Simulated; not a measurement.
# Ionisation of W: one atom, several choices of relativity

Aim: the ionisation energy of W ([Xe] 4f14 5d4 6s2) to W⁺ ([Xe] 4f14 5d4 6s1) for each choice of relativity, and which comes nearest the tabulated value.

The numbers are computed with a radial shooting solver on a logarithmic mesh, Libxc functionals (Kohn-Sham, PBE, spin-unpolarised, spherical densities), except any that are marked as measured or tabulated.

## (1) Starting point

* element: tungsten (Z = 74)
* charge: 0
* electrons: 74
* configuration: [Xe] 4f14 5d4 6s2
* ion: W⁺, [Xe] 4f14 5d4 6s1
* choices: non-relativistic; scalar-relativistic; Dirac, 2j+1 shares; Dirac, low j first; scalar-relativistic, finite nucleus; Dirac, 2j+1 shares, finite nucleus; Dirac, c × 2; Dirac, c × 1.5; Dirac, c × 1.25

## (2) non-relativistic: W

Settings of this run:

```text
Z 74
configuration [Xe] 4f14 5d4 6s2 6p0 7s0
relativity non-relativistic
functional pbe,pbe
spin unpolarised
nucleus point
```

## (3) non-relativistic: W⁺

Settings of this run:

```text
Z 74
configuration [Xe] 4f14 5d4 6s1
relativity non-relativistic
functional pbe,pbe
spin unpolarised
nucleus point
```

## (4) scalar-relativistic: W

Settings of this run:

```text
Z 74
configuration [Xe] 4f14 5d4 6s2 6p0 7s0
relativity scalar-relativistic
functional pbe,pbe
spin unpolarised
nucleus point
c 137.035999084
```

## (5) scalar-relativistic: W⁺

Settings of this run:

```text
Z 74
configuration [Xe] 4f14 5d4 6s1
relativity scalar-relativistic
functional pbe,pbe
spin unpolarised
nucleus point
c 137.035999084
```

## (6) Dirac, 2j+1 shares: W

Settings of this run:

```text
Z 74
configuration [Xe] 4f14 5d4 6s2 6p0 7s0
relativity Dirac
functional pbe,pbe
spin unpolarised
j_filling average
nucleus point
c 137.035999084
```

## (7) Dirac, 2j+1 shares: W⁺

Settings of this run:

```text
Z 74
configuration [Xe] 4f14 5d4 6s1
relativity Dirac
functional pbe,pbe
spin unpolarised
j_filling average
nucleus point
c 137.035999084
```

## (8) Dirac, low j first: W

Settings of this run:

```text
Z 74
configuration [Xe] 4f14 5d4 6s2 6p0 7s0
relativity Dirac
functional pbe,pbe
spin unpolarised
j_filling energy
nucleus point
c 137.035999084
```

## (9) Dirac, low j first: W⁺

Settings of this run:

```text
Z 74
configuration [Xe] 4f14 5d4 6s1
relativity Dirac
functional pbe,pbe
spin unpolarised
j_filling energy
nucleus point
c 137.035999084
```

## (10) scalar-relativistic, finite nucleus: W

Settings of this run:

```text
Z 74
configuration [Xe] 4f14 5d4 6s2 6p0 7s0
relativity scalar-relativistic
functional pbe,pbe
spin unpolarised
nucleus finite rms 5.3658 fm
c 137.035999084
```

## (11) scalar-relativistic, finite nucleus: W⁺

Settings of this run:

```text
Z 74
configuration [Xe] 4f14 5d4 6s1
relativity scalar-relativistic
functional pbe,pbe
spin unpolarised
nucleus finite rms 5.3658 fm
c 137.035999084
```

## (12) Dirac, 2j+1 shares, finite nucleus: W

Settings of this run:

```text
Z 74
configuration [Xe] 4f14 5d4 6s2 6p0 7s0
relativity Dirac
functional pbe,pbe
spin unpolarised
j_filling average
nucleus finite rms 5.3658 fm
c 137.035999084
```

## (13) Dirac, 2j+1 shares, finite nucleus: W⁺

Settings, as their differences from step 12:

```diff
@@ -1,3 +1,3 @@
 Z 74
-configuration [Xe] 4f14 5d4 6s2 6p0 7s0
+configuration [Xe] 4f14 5d4 6s1
 relativity Dirac
```

## (14) Dirac, c × 2: W

Settings of this run:

```text
Z 74
configuration [Xe] 4f14 5d4 6s2 6p0 7s0
relativity Dirac
functional pbe,pbe
spin unpolarised
j_filling average
nucleus point
c 274.072
```

## (15) Dirac, c × 2: W⁺

Settings of this run:

```text
Z 74
configuration [Xe] 4f14 5d4 6s1
relativity Dirac
functional pbe,pbe
spin unpolarised
j_filling average
nucleus point
c 274.072
```

## (16) Dirac, c × 1.5: W

Settings of this run:

```text
Z 74
configuration [Xe] 4f14 5d4 6s2 6p0 7s0
relativity Dirac
functional pbe,pbe
spin unpolarised
j_filling average
nucleus point
c 205.554
```

## (17) Dirac, c × 1.5: W⁺

Settings of this run:

```text
Z 74
configuration [Xe] 4f14 5d4 6s1
relativity Dirac
functional pbe,pbe
spin unpolarised
j_filling average
nucleus point
c 205.554
```

## (18) Dirac, c × 1.25: W

Settings of this run:

```text
Z 74
configuration [Xe] 4f14 5d4 6s2 6p0 7s0
relativity Dirac
functional pbe,pbe
spin unpolarised
j_filling average
nucleus point
c 171.295
```

## (19) Dirac, c × 1.25: W⁺

Settings of this run:

```text
Z 74
configuration [Xe] 4f14 5d4 6s1
relativity Dirac
functional pbe,pbe
spin unpolarised
j_filling average
nucleus point
c 171.295
```

What does the calculation give? Wanted: for each run, relativity; E(W); Δ-SCF; −ε(HOMO); <r> HOMO; error.

The runs gave:

| relativity | E(W) (hartree) | Δ-SCF (eV) | −ε(HOMO) (eV) | <r> HOMO (bohr) | error (eV) |
| --- | --- | --- | --- | --- | --- |
| non-relativistic | -15291.1683 | 7.658 | 4.753 | 3.525 | -0.21 |
| scalar-relativistic | -16142.5136 | 8.883 | 4.480 | 2.074 | +1.02 |
| Dirac, 2j+1 shares | -16165.8737 | 8.889 | 4.201 | 2.118 | +1.02 |
| Dirac, low j first | -16165.9372 | 8.766 | 4.646 | 2.042 | +0.90 |
| scalar-relativistic, finite nucleus | -16139.9877 | 8.880 | 4.483 | 2.074 | +1.02 |
| Dirac, 2j+1 shares, finite nucleus | -16163.3243 | 8.886 | 4.203 | 2.117 | +1.02 |
| Dirac, c × 2 | -15485.4020 | 7.908 | 4.942 | 3.444 | +0.04 |
| Dirac, c × 1.5 | -15646.4560 | 8.125 | 5.084 | 2.034 | +0.26 |
| Dirac, c × 1.25 | -15818.4297 | 8.368 | 4.771 | 2.062 | +0.50 |

In words: The NIST Atomic Spectra Database lists 7.864 eV (measured). The smallest miss is that of non-relativistic (-0.21 eV), the largest that of Dirac, 2j+1 shares (+1.02 eV). A non-relativistic run comes nearest only by cancelling errors. Runs with a scaled speed of light are not ranked. The ionisation energies span 1.23 eV, the total energies of W 23804 eV (scaled speeds of light included): most of the change in the total cancels in the difference. From the non-relativistic level to Dirac, 2j+1 shares, finite nucleus the 1s level goes from -63751 to -69372 eV and the ionisation energy moves by +1.23 eV. Levels marked c × scale the speed of light and are no model of nature. Spin polarisation and multiplet splitting of open shells are left out at every level. The highest level changes shell from one choice to another, so −ε(HOMO) and Δ-SCF need not concern the same electron.

**Sources of the measured values.**

NIST Atomic Spectra Database reports: ionisation energy of W 7.86403 eV.

Run times: 18 timed runs behind this needed 0.18 to 0.28 s of wall time each (median 0.26 s), on one thread (processor not recorded).
